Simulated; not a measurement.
# Ga2F (doublet): correlated methods under varied settings at a displaced geometry (v2)

Aim: run Ga2F (doublet) at one geometry under a spread of methods and options, and see what each costs and gives.

Computed with an electronic-structure code, Gaussian basis. Level: the settings change from run to run.

29 further runs of the same task are left out: 8 for a known fault of the program, 10 that didn't finish, 11 set aside as unsound or not needed.

### Step 1. What is computed

The geometry is a PBE0/def2-TZVP stationary point (not a proven minimum) with its atoms shifted at random (size 0.100 Å). No spin-orbit coupling is included. The filled d shell of Ga may be among the frozen orbitals whatever the setting's name suggests; the logs give the count.

3 atoms, charge 0, spin multiplicity 2.

Atoms are counted from 1 here; the program's logs count them from 0.

Bond lengths: F1–Ga2 2.044 Å, F1–Ga3 2.006 Å. Angles: Ga2–F1–Ga3 90.4°.

### Step 2. NEVPT2(5,6)/6-31G

in.yaml

```yaml
crystal:
  periodic: [false, false, false]
  atoms:
    - {symbol: F, position_ang: [0.111388, -1.250708, -0.006604]}
    - {symbol: Ga, position_ang: [-0.053486, 0.186611, 1.437963]}
    - {symbol: Ga, position_ang: [0.023134, 0.154187, -1.436163]}
basis:
  gaussian: {orbitals: 6-31G}
magnetization: {spin_polarized: false, initial_magnetization: 1}
correlation: {method: sc_nevpt2, electrons: outside_noble_gas, active_space: {window: {electrons: 5, orbitals: 6}}}
accuracy: high
output: {forces: true}
```

Command:

```console
$ dft run in.yaml --threads 1 --pin off --events-out ev --progress --plain --max-ram 2393MiB
```

Output, shortened:

```text
Functional definition: HF
  name "HF"
  cite "Fock, Z. Phys. 61, 126 (1930) doi:10.1007/BF01340294"
  parent pbe
[...]
1081 factors; integrals over basis functions are off by at most 5.7e-9 eV
[...]
mean field -107357.50488648 eV, -3945.3155350479 hartree, gradient 2.3e-8 eV, S^2 0.750000; 8 other end points of the search recorded, 0 dependent functions left out
reference -107357.50488648 eV, -3945.3155350479 hartree; 36, 35 occupied and 31, 32 virtual orbitals, 1081 factors
state -107358.53508270 eV, -3945.3533940607 hartree
state -107358.53508270 eV, -3945.3533940607 hartree; corrected -107362.84896715 eV, -3945.5119263899 hartree
state -107358.39879646 eV, -3945.3483856335 hartree
state -107358.39879646 eV, -3945.3483856335 hartree; corrected -107362.76590125 eV, -3945.5088737744 hartree
state -107358.53508270 eV, -3945.3533940607 hartree; corrected -107362.84896715 eV, -3945.5119263899 hartree
[...]
Total energy: -107362.84896715 eV, -3945.5119263899 hartree
Atom 0 at     0.111388    -1.250708    -0.006604 Å, force    -0.024178     0.238230     0.116690 eV/Å
Atom 1 at    -0.053486     0.186611     1.437963 Å, force     0.010783    -0.173490     0.181020 eV/Å
Atom 2 at     0.023134     0.154187    -1.436163 Å, force     0.013395    -0.064740    -0.297710 eV/Å
Dipole moment:    -0.019332     0.215647     0.006078 e Å
```

Run time: 21 s. Hardware: 1 thread of Arm Neoverse V2, shared host.

From the report: 152 determinants; active occupations 1.95, 1.92, 1.00, 0.05, 0.04, 0.03.

### Step 3. MP2 on ROHF/cc-pVDZ

in.yaml

```yaml
crystal:
  periodic: [false, false, false]
  atoms:
    - {symbol: F, position_ang: [0.111388, -1.250708, -0.006604]}
    - {symbol: Ga, position_ang: [-0.053486, 0.186611, 1.437963]}
    - {symbol: Ga, position_ang: [0.023134, 0.154187, -1.436163]}
basis:
  gaussian: {orbitals: cc-pVDZ}
magnetization: {spin_polarized: false, initial_magnetization: 1}
correlation: {method: mp2, electrons: outside_noble_gas}
scf: {lower_state_search: off}
output: {forces: true}
```

The command is unchanged.

Output, shortened:

```text
Functional definition: HF
  name "HF"
  cite "Fock, Z. Phys. 61, 126 (1930) doi:10.1007/BF01340294"
  parent pbe
[...]
784 factors; integrals over basis functions are off by at most 6.1e-4 eV
[...]
mean field -107373.97412846 eV, -3945.9207685271 hartree, gradient 3.1e-6 eV, S^2 0.750000; 0 other end points of the search recorded, 0 dependent functions left out
29 core orbitals not correlated, not the lowest: weight in the atoms' cores, before any rotation towards them, 0.985 or more for the frozen orbitals, at most 0.016 for the correlated occupied ones
reference -107373.97412846 eV, -3945.9207685271 hartree; 7, 6 occupied and 32, 33 virtual orbitals, 784 factors
second order -7.57050592 eV of doubles, -0.05291406 eV of singles
[...]
Total energy: -107381.59754844 eV, -3946.2009240440 hartree
Atom 0 at     0.111388    -1.250708    -0.006604 Å, force    -0.005480     0.033256     0.098311 eV/Å
Atom 1 at    -0.053486     0.186611     1.437963 Å, force     0.003031    -0.063448     0.101787 eV/Å
Atom 2 at     0.023134     0.154187    -1.436163 Å, force     0.002449     0.030192    -0.200098 eV/Å
Dipole moment:    -0.013749     0.153123     0.005155 e Å
Checks for a lower state left out: starts, cluster_reference, orbital_swaps, neighbouring_geometries, increment
```

Wall time 3.5 s (1 thread of Arm Neoverse V2, shared host).

### Step 4. CISD/cc-pVTZ-DK

in.yaml

```yaml
crystal:
  periodic: [false, false, false]
  atoms:
    - {symbol: F, position_ang: [0.111388, -1.250708, -0.006604]}
    - {symbol: Ga, position_ang: [-0.053486, 0.186611, 1.437963]}
    - {symbol: Ga, position_ang: [0.023134, 0.154187, -1.436163]}
basis:
  gaussian: {orbitals: cc-pVTZ-DK}
magnetization: {spin_polarized: false, initial_magnetization: 1}
correlation: {active_space: {ras: {orbitals: [6, 1, 80], electrons: 13, max_holes: 2, max_particles: 2}, fixed_orbitals: true}}
```

Same command.

Output:

```text
Functional definition: HF
  name "HF"
  cite "Fock, Z. Phys. 61, 126 (1930) doi:10.1007/BF01340294"
  parent pbe
  exchange = exact_x
  correlation = 0
767 factors; integrals over basis functions are off by at most 8.5e-4 eV
mean field evaluation 1: about -108408.7522 eV, gradient 3.2e1 eV
mean field evaluation 2: about -108408.7965 eV, gradient 3.2e1 eV
mean field evaluation 4: about -108410.7489 eV, gradient 1.5e0 eV
mean field evaluation 8: about -108410.7798 eV, gradient 1.7e-1 eV
mean field evaluation 16: about -108409.9219 eV, gradient 4.7e0 eV
mean field evaluation 32: about -108410.7077 eV, gradient 2.5e0 eV
mean field -108410.78066807 eV, -3984.0227060853 hartree, gradient 2.3e-6 eV, S^2 0.750000; 6 other end points of the search recorded, 0 dependent functions left out
reference -108410.78066807 eV, -3984.0227060853 hartree; 36, 35 occupied and 80, 81 virtual orbitals, 767 factors
state -108418.25593890 eV, -3984.2974172213 hartree
Total energy: -108418.25593890 eV, -3984.2974172213 hartree
Relativity: scalar
```

Run time: 33 s. Hardware: 1 thread of Arm Neoverse V2, shared host; peak memory 0.51 GiB.

From the report: 308,420 determinants.

### Step 5. CCSD on UHF/6-31G

in.yaml

```yaml
crystal:
  periodic: [false, false, false]
  atoms:
    - {symbol: F, position_ang: [0.111388, -1.250708, -0.006604]}
    - {symbol: Ga, position_ang: [-0.053486, 0.186611, 1.437963]}
    - {symbol: Ga, position_ang: [0.023134, 0.154187, -1.436163]}
basis:
  gaussian: {orbitals: 6-31G}
magnetization: {spin_polarized: true, initial_magnetization: 1}
correlation: {method: ccsd, electrons: outside_noble_gas, diis_vectors: 1}
```

Same command.

Output, shortened:

```text
Functional definition: HF
  name "HF"
  cite "Fock, Z. Phys. 61, 126 (1930) doi:10.1007/BF01340294"
  parent pbe
[...]
588 factors; integrals over basis functions are off by at most 4.3e-4 eV
[...]
mean field -107357.61289872 eV, -3945.3195044243 hartree, gradient 6.4e-6 eV, S^2 0.797571; 11 other end points of the search recorded, 0 dependent functions left out
determinant -107357.61289872 eV, -3945.3195044243 hartree, with singles and doubles -107363.06610861 eV, -3945.5199061914 hartree
determinant -107356.94635679 eV, -3945.2950094603 hartree, with singles and doubles -107362.54502947 eV, -3945.5007568861 hartree
determinant -107355.55938382 eV, -3945.2440391437 hartree, with singles and doubles -107361.29141427 eV, -3945.4546873775 hartree
determinant -107354.99349145 eV, -3945.2232429827 hartree, with singles and doubles -107360.74399890 eV, -3945.4345702334 hartree
determinant -107354.73096399 eV, -3945.2135952764 hartree, with singles and doubles -107360.56744191 eV, -3945.4280818839 hartree
determinant -107357.61289872 eV, -3945.3195044243 hartree, with singles and doubles -107363.07621190 eV, -3945.5202774804 hartree
determinant -107356.94635679 eV, -3945.2950094603 hartree, with singles and doubles -107362.54891525 eV, -3945.5008996862 hartree
29 core orbitals not correlated, not the lowest: weight in the atoms' cores, before any rotation towards them, 0.990 or more for the frozen orbitals, at most 0.009 for the correlated occupied ones
reference -107357.61289872 eV, -3945.3195044243 hartree; 7, 6 occupied and 31, 32 virtual orbitals, 588 factors
second order -4.96148993 eV of doubles, -0.00000000 eV of singles
cycle   1  -5.46331232 eV  change    8.6e-7 eV  update   4.1e-6
Total energy: -107363.07621104 eV, -3945.5202774488 hartree
```

Run time: 16 s. Hardware: 1 thread of Arm Neoverse V2, shared host.

From the report: ⟨S²⟩ of the determinant 0.798 (pure doublet: 0.75); correlation -5.4633 eV; T1 0.025; largest double amplitude 0.07.

### Step 6. NEVPT2(9,6)/cc-pVDZ

in.yaml

```yaml
crystal:
  periodic: [false, false, false]
  atoms:
    - {symbol: F, position_ang: [0.111388, -1.250708, -0.006604]}
    - {symbol: Ga, position_ang: [-0.053486, 0.186611, 1.437963]}
    - {symbol: Ga, position_ang: [0.023134, 0.154187, -1.436163]}
basis:
  gaussian: {orbitals: cc-pVDZ}
magnetization: {spin_polarized: false, initial_magnetization: 1}
correlation: {method: sc_nevpt2, electrons: outside_noble_gas, active_space: {window: {electrons: 9, orbitals: 6}, states: [{multiplicity: 2, weights: [1, 0.5, 0.5, 1]}]}}
accuracy: high
output: {forces: true}
```

Launched as before.

Output, shortened:

```text
Functional definition: HF
  name "HF"
  cite "Fock, Z. Phys. 61, 126 (1930) doi:10.1007/BF01340294"
  parent pbe
[...]
1401 factors; integrals over basis functions are off by at most 4.4e-9 eV
[...]
mean field -107373.97430003 eV, -3945.9207748322 hartree, gradient 3.7e-8 eV, S^2 0.750000; 6 other end points of the search recorded, 0 dependent functions left out
reference -107373.97430003 eV, -3945.9207748322 hartree; 36, 35 occupied and 32, 33 virtual orbitals, 1401 factors
state -107374.14200898 eV, -3945.9269380225 hartree
state -107373.15765888 eV, -3945.8907638237 hartree
state -107369.74998036 eV, -3945.7655339478 hartree
state -107369.66852417 eV, -3945.7625404880 hartree
state -107374.14200898 eV, -3945.9269380225 hartree; corrected -107381.12425530 eV, -3946.1835308420 hartree
state -107373.15765888 eV, -3945.8907638237 hartree; corrected -107380.30841154 eV, -3946.1535491369 hartree
state -107369.74998036 eV, -3945.7655339478 hartree; corrected -107377.13543614 eV, -3946.0369444418 hartree
state -107369.66852417 eV, -3945.7625404880 hartree; corrected -107376.89581945 eV, -3946.0281386906 hartree
[...]
Total energy: -107378.91399953 eV, -3946.1023054407 hartree
Atom 0 at     0.111388    -1.250708    -0.006604 Å, force    -0.007974     0.082383     0.025246 eV/Å
Atom 1 at    -0.053486     0.186611     1.437963 Å, force     0.022054    -0.060643    -0.649440 eV/Å
Atom 2 at     0.023134     0.154187    -1.436163 Å, force    -0.014081    -0.021740     0.624194 eV/Å
Dipole moment:    -0.012581     0.185877    -0.153869 e Å
```

Run time: 29 s. Hardware: 1 thread of Arm Neoverse V2, shared host; peak memory 0.37 GiB.

From the report: 44 determinants; active occupations (of the averaged states) 2.00, 2.00, 1.89, 1.58, 1.00, 0.52.

### Step 7. The runs in one table

Where basis and cores are those of an earlier UCCSDT(Q)/cc-pVDZ run (-107382.4733 eV), and the state is the same kind, the miss against it is given.

```
                                       level         correlated  functions   energy (eV)  from UCCSDT(Q) (meV)   time
                           NEVPT2(5,6)/6-31G  outside noble gas         67  -107362.8490                         21 s
                         MP2 on ROHF/cc-pVDZ  outside noble gas         68  -107381.5975                 875.8  3.5 s
                             CISD/cc-pVTZ-DK  outside noble gas        116  -108418.2559                         33 s
                           CCSD on UHF/6-31G  outside noble gas         67  -107363.0762                         16 s
NEVPT2(9,6)/cc-pVDZ (mean of several states)  outside noble gas         68  -107378.9140                         29 s
```

### Step 8. Outcome

| quantity | value |
| --- | --- |
| runs | 5 |
| quickest | MP2 on ROHF/cc-pVDZ, 3.5 s |
| slowest | CISD/cc-pVTZ-DK, 33 s |

In words: Total energies in different bases, with other cores or another treatment of relativity can't be set against each other. CISD/cc-pVTZ-DK took 9 times as long as MP2 on ROHF/cc-pVDZ; the jobs differ in more than the method.
